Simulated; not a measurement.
# WO+ (quartet): one geometry, many settings

What do other methods and options give for WO+ (quartet) at this geometry, and how long do they take?

Computed with an electronic-structure code, Gaussian basis. Level: the settings change from run to run.

6 further runs of the same task are left out: 1 that didn't finish, 5 set aside as unsound or not needed. Runs told in other sessions of the task aren't counted.

**1. What is computed**

The geometry is a PBE0/def2-TZVP stationary point (not a proven minimum) of the parent state, kept for this charge and spin. No spin-orbit coupling is included. Elements past krypton take def2 core potentials.

2 atoms, charge 1, spin multiplicity 4.

Atoms are counted from 1 here; the program's logs count them from 0.

Bond lengths: W1–O2 1.631 Å.

**2. NEVPT2(11,7)/def2-SVP**

in.yaml

```yaml
crystal:
  periodic: [false, false, false]
  atoms:
    - {symbol: W, position_ang: [0.000000, 0.000000, 0.000000]}
    - {symbol: O, position_ang: [0.000000, 0.000000, 1.631200]}
basis:
  gaussian: {orbitals: def2-SVP}
total_charge: 1
magnetization: {spin_polarized: false, initial_magnetization: 3}
hamiltonian: {pseudopotentials: {relativity: scalar}}
correlation: {method: sc_nevpt2, electrons: outside_noble_gas, active_space: {window: {electrons: 11, orbitals: 7}}}
```

Launch:

```
dft run in.yaml --threads 1 --pin off --events-out ev --progress --plain --max-ram 2393MiB
```

The program printed:

```text
Functional definition: HF
  name "HF"
  cite "Fock, Z. Phys. 61, 126 (1930) doi:10.1007/BF01340294"
  parent pbe
  exchange = exact_x
  correlation = 0
443 factors; integrals over basis functions are off by at most 9.5e-4 eV
mean field evaluation 1: about -3821.0754 eV, gradient 8.1e1 eV
mean field evaluation 2: about -3821.1805 eV, gradient 8.1e1 eV
mean field evaluation 4: about -3831.4254 eV, gradient 3.9e1 eV
mean field evaluation 8: about -3834.9139 eV, gradient 1.1e0 eV
mean field evaluation 16: about -3834.9603 eV, gradient 7.2e-6 eV
mean field evaluation 32: about -3830.7972 eV, gradient 1.6e0 eV
mean field evaluation 64: about -3827.1918 eV, gradient 3.5e1 eV
mean field evaluation 96: about -3829.2026 eV, gradient 2.6e0 eV
mean field -3834.96032568 eV, -140.9321925392 hartree, gradient 7.2e-6 eV, S^2 3.750000; 3 other end points of the search recorded, 0 dependent functions left out
reference -3834.96032568 eV, -140.9321925392 hartree; 12, 9 occupied and 34, 37 virtual orbitals, 443 factors
state -3834.96101069 eV, -140.9322177130 hartree
state -3834.96101069 eV, -140.9322177130 hartree; corrected -3842.16186617 eV, -141.1968442711 hartree
Total energy: -3842.16186617 eV, -141.1968442711 hartree
Relativity: scalar
```

Wall time 1.7 s (1 thread of Arm Neoverse V1, shared host).

From the report: 10 determinants; active occupations 2.00, 2.00, 2.00, 2.00, 1.00, 1.00, 1.00.

**3. NEVPT2(3,7)/def2-SVP**

in.yaml

```yaml
crystal:
  periodic: [false, false, false]
  atoms:
    - {symbol: W, position_ang: [0.000000, 0.000000, 0.000000]}
    - {symbol: O, position_ang: [0.000000, 0.000000, 1.631200]}
basis:
  gaussian: {orbitals: def2-SVP}
total_charge: 1
magnetization: {spin_polarized: false, initial_magnetization: 3}
correlation: {method: sc_nevpt2, electrons: outside_noble_gas, active_space: {window: {electrons: 3, orbitals: 7}}}
output: {forces: true}
```

Launched as before.

The program printed:

```text
Functional definition: HF
  name "HF"
  cite "Fock, Z. Phys. 61, 126 (1930) doi:10.1007/BF01340294"
  parent pbe
  exchange = exact_x
  correlation = 0
443 factors; integrals over basis functions are off by at most 9.5e-4 eV
mean field evaluation 1: about -3819.7372 eV, gradient 8.1e1 eV
mean field evaluation 2: about -3819.8423 eV, gradient 8.1e1 eV
mean field evaluation 4: about -3830.0790 eV, gradient 3.9e1 eV
mean field evaluation 8: about -3833.5736 eV, gradient 1.1e0 eV
mean field evaluation 16: about -3833.6200 eV, gradient 7.1e-6 eV
mean field evaluation 32: about -3829.4617 eV, gradient 1.6e0 eV
mean field evaluation 64: about -3825.0940 eV, gradient 3.6e1 eV
mean field evaluation 96: about -3827.4490 eV, gradient 2.0e0 eV
mean field -3833.62003132 eV, -140.8829376302 hartree, gradient 7.1e-6 eV, S^2 3.750000; 3 other end points of the search recorded, 0 dependent functions left out
reference -3833.62003132 eV, -140.8829376302 hartree; 12, 9 occupied and 34, 37 virtual orbitals, 443 factors
state -3833.90342616 eV, -140.8933521982 hartree
state -3833.90342616 eV, -140.8933521982 hartree; corrected -3842.59784017 eV, -141.2128660198 hartree
the calculation of the forces begins
Total energy: -3842.59784017 eV, -141.2128660198 hartree
Atom 0 at     0.000000     0.000000     0.000000 Å, force    -0.000000    -0.000000    -2.931623 eV/Å
Atom 1 at     0.000000     0.000000     1.631200 Å, force     0.000000     0.000000     2.931623 eV/Å
Dipole moment:    -0.000000    -0.000000    -0.604373 e Å
```

Wall time 3.4 s (1 thread of Arm Neoverse V1, shared host).

From the report: 11 determinants; active occupations 1.00, 1.00, 1.00, 0.00, 0.00, 0.00, 0.00.

**4. BCCD(T) on UHF/def2-SVP**

in.yaml

```yaml
crystal:
  periodic: [false, false, false]
  atoms:
    - {symbol: W, position_ang: [0.000000, 0.000000, 0.000000]}
    - {symbol: O, position_ang: [0.000000, 0.000000, 1.631200]}
basis:
  gaussian: {orbitals: def2-SVP}
total_charge: 1
magnetization: {spin_polarized: true, initial_magnetization: 3}
correlation: {method: bccd_t, electrons: outside_noble_gas}
accuracy: high
```

Same command.

The program printed:

```text
Functional definition: HF
  name "HF"
  cite "Fock, Z. Phys. 61, 126 (1930) doi:10.1007/BF01340294"
  parent pbe
  exchange = exact_x
  correlation = 0
887 factors; integrals over basis functions are off by at most 3.5e-9 eV
mean field evaluation 1: about -3820.4338 eV, gradient 5.7e1 eV
mean field evaluation 2: about -3820.5511 eV, gradient 5.7e1 eV
mean field evaluation 4: about -3833.5195 eV, gradient 4.5e0 eV
mean field evaluation 8: about -3833.8936 eV, gradient 1.0e0 eV
mean field evaluation 16: about -3834.0126 eV, gradient 1.9e-5 eV
mean field evaluation 32: about -3825.8839 eV, gradient 3.4e0 eV
mean field evaluation 64: about -3829.4147 eV, gradient 1.6e-5 eV
mean field evaluation 96: about -3828.5427 eV, gradient 1.2e0 eV
mean field evaluation 128: about -3834.0049 eV, gradient 3.5e-1 eV
mean field evaluation 160: about -3825.3578 eV, gradient 2.7e1 eV
mean field evaluation 192: about -3828.5061 eV, gradient 2.1e0 eV
mean field evaluation 224: about -3828.7349 eV, gradient 2.2e0 eV
mean field evaluation 256: about -3828.3958 eV, gradient 9.0e-2 eV
mean field evaluation 288: about -3828.3817 eV, gradient 1.3e-3 eV
mean field evaluation 320: about -3831.7916 eV, gradient 2.5e-1 eV
mean field evaluation 352: about -3827.6376 eV, gradient 5.0e-1 eV
mean field evaluation 384: about -3831.9556 eV, gradient 6.9e-2 eV
mean field evaluation 416: about -3827.9127 eV, gradient 9.9e-1 eV
mean field evaluation 448: about -3824.8687 eV, gradient 3.1e1 eV
mean field evaluation 480: about -3828.5554 eV, gradient 2.3e0 eV
mean field evaluation 512: about -3828.6307 eV, gradient 1.8e-1 eV
mean field evaluation 544: about -3833.3630 eV, gradient 3.7e0 eV
mean field evaluation 576: about -3828.2654 eV, gradient 1.1e-1 eV
mean field evaluation 608: about -3828.8615 eV, gradient 2.0e-1 eV
mean field evaluation 640: about -3828.8688 eV, gradient 5.4e-2 eV
mean field evaluation 672: about -3828.8586 eV, gradient 8.2e-1 eV
mean field evaluation 704: about -3828.8214 eV, gradient 2.9e-1 eV
mean field evaluation 736: about -3828.5680 eV, gradient 8.3e-1 eV
mean field evaluation 768: about -3828.5875 eV, gradient 2.1e-2 eV
mean field evaluation 800: about -3828.6514 eV, gradient 9.3e-3 eV
mean field evaluation 832: about -3828.3823 eV, gradient 7.7e-1 eV
mean field -3834.01255782 eV, -140.8973627128 hartree, gradient 3.9e-8 eV, S^2 4.028427; 14 other end points of the search recorded, 0 dependent functions left out
determinant -3834.01255782 eV, -140.8973627128 hartree, with singles and doubles -3842.03757330 eV, -141.1922765923 hartree
determinant -3831.95646118 eV, -140.8218025551 hartree, with singles and doubles -3839.67368692 eV, -141.1054053700 hartree
determinant -3831.79836849 eV, -140.8159927557 hartree, with singles and doubles -3839.53892746 eV, -141.1004530511 hartree
determinant -3829.41473895 eV, -140.7283959859 hartree, with singles and doubles -3835.76994341 eV, -140.9619454421 hartree
determinant -3828.36929005 eV, -140.6899764475 hartree, with singles and doubles -3835.00078193 eV, -140.9336792791 hartree
5 core orbitals not correlated: weight in the atoms' cores, before any rotation towards them, 0.958 or more for the frozen orbitals, at most 0.035 for the correlated occupied ones
reference -3834.01255782 eV, -140.8973627128 hartree; 7, 4 occupied and 34, 37 virtual orbitals, 887 factors
second order -8.19084578 eV of doubles, -0.00000000 eV of singles
cycle   1  -7.81989974 eV  change    2.1e-1 eV  update   4.1e-2
cycle   2  -7.92418726 eV  change   -1.0e-1 eV  update   1.7e-2
cycle   3  -7.91908701 eV  change    5.1e-3 eV  update   8.1e-3
cycle   4  -7.91155504 eV  change    7.5e-3 eV  update   4.7e-3
cycle   5  -7.91321750 eV  change   -1.7e-3 eV  update   2.1e-3
cycle   6  -7.91259975 eV  change    6.2e-4 eV  update   8.3e-4
cycle   7  -7.91303804 eV  change   -4.4e-4 eV  update   2.9e-4
cycle   8  -7.91274002 eV  change    3.0e-4 eV  update   1.5e-4
cycle   9  -7.91307880 eV  change   -3.4e-4 eV  update   8.0e-5
cycle  10  -7.91296202 eV  change    1.2e-4 eV  update   4.3e-5
cycle  11  -7.91300475 eV  change   -4.3e-5 eV  update   2.0e-5
cycle  12  -7.91301858 eV  change   -1.4e-5 eV  update   9.9e-6
cycle  13  -7.91301519 eV  change    3.4e-6 eV  update   4.5e-6
cycle  14  -7.91302174 eV  change   -6.5e-6 eV  update   2.1e-6
cycle  15  -7.91302207 eV  change   -3.3e-7 eV  update   7.7e-7
cycle  16  -7.91302181 eV  change    2.6e-7 eV  update   4.1e-7
cycle  17  -7.91302213 eV  change   -3.1e-7 eV  update   2.0e-7
cycle  18  -7.91302201 eV  change    1.2e-7 eV  update   1.1e-7
cycle  19  -7.91302205 eV  change   -4.4e-8 eV  update   5.1e-8
cycle  20  -7.91302107 eV  change    9.9e-7 eV  update   1.2e-7
cycle  21  -7.91302135 eV  change   -2.8e-7 eV  update   5.7e-8
cycle  22  -7.91302126 eV  change    8.9e-8 eV  update   2.5e-8
cycle  23  -7.91302124 eV  change    1.8e-8 eV  update   1.3e-8
cycle  24  -7.91302124 eV  change   -6.0e-9 eV  update   6.0e-9
cycle  25  -7.91302124 eV  change   6.6e-10 eV  update   2.9e-9
cycle  26  -7.91302124 eV  change  -4.5e-10 eV  update   1.4e-9
cycle  27  -7.91302124 eV  change   7.5e-11 eV  update  6.7e-10
perturbative correction -0.62225528 eV, -0.0228674599 hartree
Total energy: -3842.54783435 eV, -141.2110283398 hartree
```

Wall time 11 s (1 thread of Arm Neoverse V1, shared host).

From the report: ⟨S²⟩ of the determinant 4.028 (pure quartet: 3.75); correlation -8.5353 eV; largest double amplitude 0.04.

**5. BCCD(T)/def2-SVP**

Changes to in.yaml since step 4:

```diff
@@ -8,4 +8,5 @@
 total_charge: 1
-magnetization: {spin_polarized: true, initial_magnetization: 3}
+magnetization: {spin_polarized: false, initial_magnetization: 3}
+hamiltonian: {xc: {name: PBE0}, pseudopotentials: {relativity: scalar}}
 correlation: {method: bccd_t, electrons: outside_noble_gas}
-accuracy: high
+output: {forces: true}
```

Launched as before.

The program printed:

```text
Functional definition: PBE0
  name "PBE0"
  cite "Adamo & Barone, J. Chem. Phys. 110, 6158 (1999) doi:10.1063/1.478522"
  cite "Perdew, Burke & Ernzerhof, Phys. Rev. Lett. 77, 3865 (1996) doi:10.1103/PhysRevLett.77.3865"
  parent pbe
  parameter a = 0.25
  parameter kappa = 0.804
  parameter beta = 0.06672455060314922
  exchange = (1 - a)*pbe_x(kappa = kappa, mu = beta*pi^2/3) + a*exact_x
  correlation = pbe_c(beta = beta)
443 factors; integrals over basis functions are off by at most 9.5e-4 eV
mean field evaluation 1: about -3837.2806 eV, gradient 1.1e2 eV
mean field evaluation 2: about -3837.3804 eV, gradient 1.1e2 eV
mean field evaluation 4: about -3850.8226 eV, gradient 5.9e1 eV
mean field evaluation 8: about -3860.0073 eV, gradient 2.8e0 eV
mean field evaluation 16: about -3860.0464 eV, gradient 1.5e-4 eV
mean field evaluation 32: about -3787.3608 eV, gradient 6.5e1 eV
mean field -3860.04639775 eV, -141.8540886838 hartree, gradient 1.2e-6 eV, S^2 3.750000; 0 other end points of the search recorded, 0 dependent functions left out
mean field evaluation 64: about -3833.6459 eV, gradient 8.2e0 eV
mean field evaluation 96: about -3835.2882 eV, gradient 1.2e0 eV
mean field evaluation 128: about -3829.9280 eV, gradient 1.6e0 eV
5 core orbitals not correlated: weight in the atoms' cores, before any rotation towards them, 0.963 or more for the frozen orbitals, at most 0.032 for the correlated occupied ones
reference -3834.53554742 eV, -140.9165822262 hartree; 7, 4 occupied and 34, 37 virtual orbitals, 443 factors
second order -9.84431795 eV of doubles, -0.43781709 eV of singles
cycle   1  -6.65701533 eV  change     3.5e0 eV  update   2.9e-1
cycle   2  -8.45141797 eV  change    -1.8e0 eV  update   2.8e-1
cycle   3  -8.63257866 eV  change   -1.8e-1 eV  update   4.8e-2
cycle   4  -8.59736201 eV  change    3.5e-2 eV  update   2.3e-2
cycle   5  -8.62416570 eV  change   -2.7e-2 eV  update   1.5e-2
cycle   6  -8.63925160 eV  change   -1.5e-2 eV  update   6.4e-3
cycle   7  -8.63284579 eV  change    6.4e-3 eV  update   2.7e-3
cycle   8  -8.63082866 eV  change    2.0e-3 eV  update   1.0e-3
cycle   9  -8.63111899 eV  change   -2.9e-4 eV  update   5.4e-4
cycle  10  -8.63106824 eV  change    5.1e-5 eV  update   2.6e-4
cycle  11  -8.63083446 eV  change    2.3e-4 eV  update   1.1e-4
cycle  12  -8.63079046 eV  change    4.4e-5 eV  update   5.2e-5
cycle  13  -8.63084041 eV  change   -5.0e-5 eV  update   2.6e-5
cycle  14  -8.63079291 eV  change    4.8e-5 eV  update   1.0e-5
cycle  15  -8.63080080 eV  change   -7.9e-6 eV  update   3.7e-6
cycle  16  -8.63080192 eV  change   -1.1e-6 eV  update   1.4e-6
cycle  17  -8.63080023 eV  change    1.7e-6 eV  update   7.4e-7
perturbative correction -0.63309627 eV, -0.0232658589 hartree
the calculation of the forces begins
mean field evaluation 160: about -3834.5355 eV, gradient 1.3e1 eV
Total energy: -3843.79944392 eV, -141.2570241434 hartree
Relativity: scalar
Atom 0 at     0.000000     0.000000     0.000000 Å, force    -0.000000    -0.000000    -2.505155 eV/Å
Atom 1 at     0.000000     0.000000     1.631200 Å, force    -0.000000     0.000000     2.505156 eV/Å
Dipole moment:    -0.000000    -0.000000    -0.716761 e Å
```

Wall time 9.5 s (1 thread of Arm Neoverse V1, shared host).

From the report: correlation -9.2639 eV; largest double amplitude 0.04.

**6. CISD/def2-TZVP**

in.yaml

```yaml
crystal:
  periodic: [false, false, false]
  atoms:
    - {symbol: W, position_ang: [0.000000, 0.000000, 0.000000]}
    - {symbol: O, position_ang: [0.000000, 0.000000, 1.631200]}
basis:
  gaussian: {orbitals: def2-TZVP, point_charges: [{charge: 1.00, position_ang: [3.522, 0.158, -0.872]}]}
total_charge: 1
magnetization: {spin_polarized: false, initial_magnetization: 3}
correlation: {active_space: {ras: {orbitals: [4, 3, 59], electrons: 11, max_holes: 2, max_particles: 2}, fixed_orbitals: true}}
accuracy: high
output: {forces: true}
```

Launched as before.

The program printed:

```text
Functional definition: HF
  name "HF"
  cite "Fock, Z. Phys. 61, 126 (1930) doi:10.1007/BF01340294"
  parent pbe
  exchange = exact_x
  correlation = 0
1133 factors; integrals over basis functions are off by at most 3.6e-9 eV
mean field evaluation 1: about -3818.3586 eV, gradient 8.7e1 eV
mean field evaluation 2: about -3818.3649 eV, gradient 8.7e1 eV
mean field evaluation 4: about -3828.5425 eV, gradient 4.3e1 eV
mean field evaluation 8: about -3832.7127 eV, gradient 7.2e-1 eV
mean field evaluation 16: about -3832.7175 eV, gradient 9.8e-6 eV
mean field evaluation 32: about -3827.4040 eV, gradient 2.7e0 eV
mean field evaluation 64: about -3830.8245 eV, gradient 4.7e-1 eV
mean field evaluation 96: about -3832.4201 eV, gradient 6.7e0 eV
mean field -3832.71749935 eV, -140.8497701921 hartree, gradient 9.7e-8 eV, S^2 3.750000; 4 other end points of the search recorded, 0 dependent functions left out
reference -3832.71749935 eV, -140.8497701921 hartree; 12, 9 occupied and 59, 62 virtual orbitals, 1133 factors
state -3841.68559036 eV, -141.1793414577 hartree
the calculation of the forces begins
Total energy: -3841.68559036 eV, -141.1793414577 hartree
Atom 0 at     0.000000     0.000000     0.000000 Å, force    -1.087772    -0.048798    -0.017191 eV/Å
Atom 1 at     0.000000     0.000000     1.631200 Å, force     0.326802     0.014661     0.054240 eV/Å
Dipole moment:    -0.519314    -0.023297    -0.653939 e Å
```

Wall time 79 s (1 thread of Arm Neoverse V1, shared host); peak memory 1 GiB.

From the report: 741,897 determinants.

**7. All runs side by side**

| level | correlated | functions | energy (eV) | time |
| --- | --- | --- | --- | --- |
| NEVPT2(11,7)/def2-SVP (relativity set) | outside noble gas | 46 | -3842.1619 | 1.7 s |
| NEVPT2(3,7)/def2-SVP | outside noble gas | 46 | -3842.5978 | 3.4 s |
| BCCD(T) on UHF/def2-SVP | outside noble gas | 46 | -3842.5478 | 11 s |
| BCCD(T)/def2-SVP (on PBE0 orbitals, relativity set) | outside noble gas | 46 | -3843.7994 | 9.5 s |
| CISD/def2-TZVP (beside a point charge) | outside noble gas | 71 | -3841.6856 | 79 s |

**8. Summary of results**

| quantity | value |
| --- | --- |
| runs | 5 |
| quickest | NEVPT2(11,7)/def2-SVP (relativity set), 1.7 s |
| slowest | CISD/def2-TZVP (beside a point charge), 79 s |

**Reading.** Total energies in different bases, with other cores or another treatment of relativity can't be set against each other. CISD/def2-TZVP (beside a point charge) took 46 times as long as NEVPT2(11,7)/def2-SVP (relativity set); the jobs differ in more than the method.
